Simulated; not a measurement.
**Zn³⁺ in [Ar] 3d9: an all-electron calculation**

Aim: the levels, the sizes of the orbitals and the parts of the energy of the zinc ion Zn3+.

Method: Dirac Kohn-Sham, PBE, spin-unpolarised, spherical densities, finite nucleus; open shells fill j = l - 1/2 first. Code: a radial shooting solver on a logarithmic mesh, Libxc functionals.

## Step 1: Starting point

- element: zinc (Z = 30)
- charge: +3
- electrons: 27
- configuration: [Ar] 3d9
- nuclear rms radius: 3.9283 fm

## Step 2: The run

The run's settings:

```text
Z 30
configuration [Ar] 3d9 4s0 4p0
relativity Dirac
functional pbe,pbe
spin unpolarised
j_filling energy
nucleus finite rms 3.9283 fm
c 137.035999084
```

Q: Predict the outcome of this run.

As calculated:

```
                        quantity                    value
                    total energy      -1793.55040 hartree
exchange-correlation share of it                   3.93 %
                            −T/E                   1.0186
          highest occupied level        3d5/2, -50.542 eV
    most extended occupied level  3d5/2, <r> = 0.822 bohr
 radius at density 0.001 e/bohr³                2.62 bohr
    maxima of the radial density                        3
         ionisation energy, NIST          59.57 (exp.) eV
```

**Reading.** 3 principal shells are occupied and 3 maxima appear in the radial density. Relativity lifts −T/E to 1.019. Minus the highest eigenvalue, 50.542 eV, is 85 % of the tabulated ionisation energy (59.57 eV); the potential of a semilocal functional falls off too fast, so its top eigenvalue is too shallow. Spin polarisation and multiplet splitting are left out.

**Sources of the measured values.**

NIST reports: ionisation energy of Zn³⁺ 59.573 ± 0.019 eV.

Cost: the run behind this took 0.11 s (wall time) on one thread (processor not recorded).
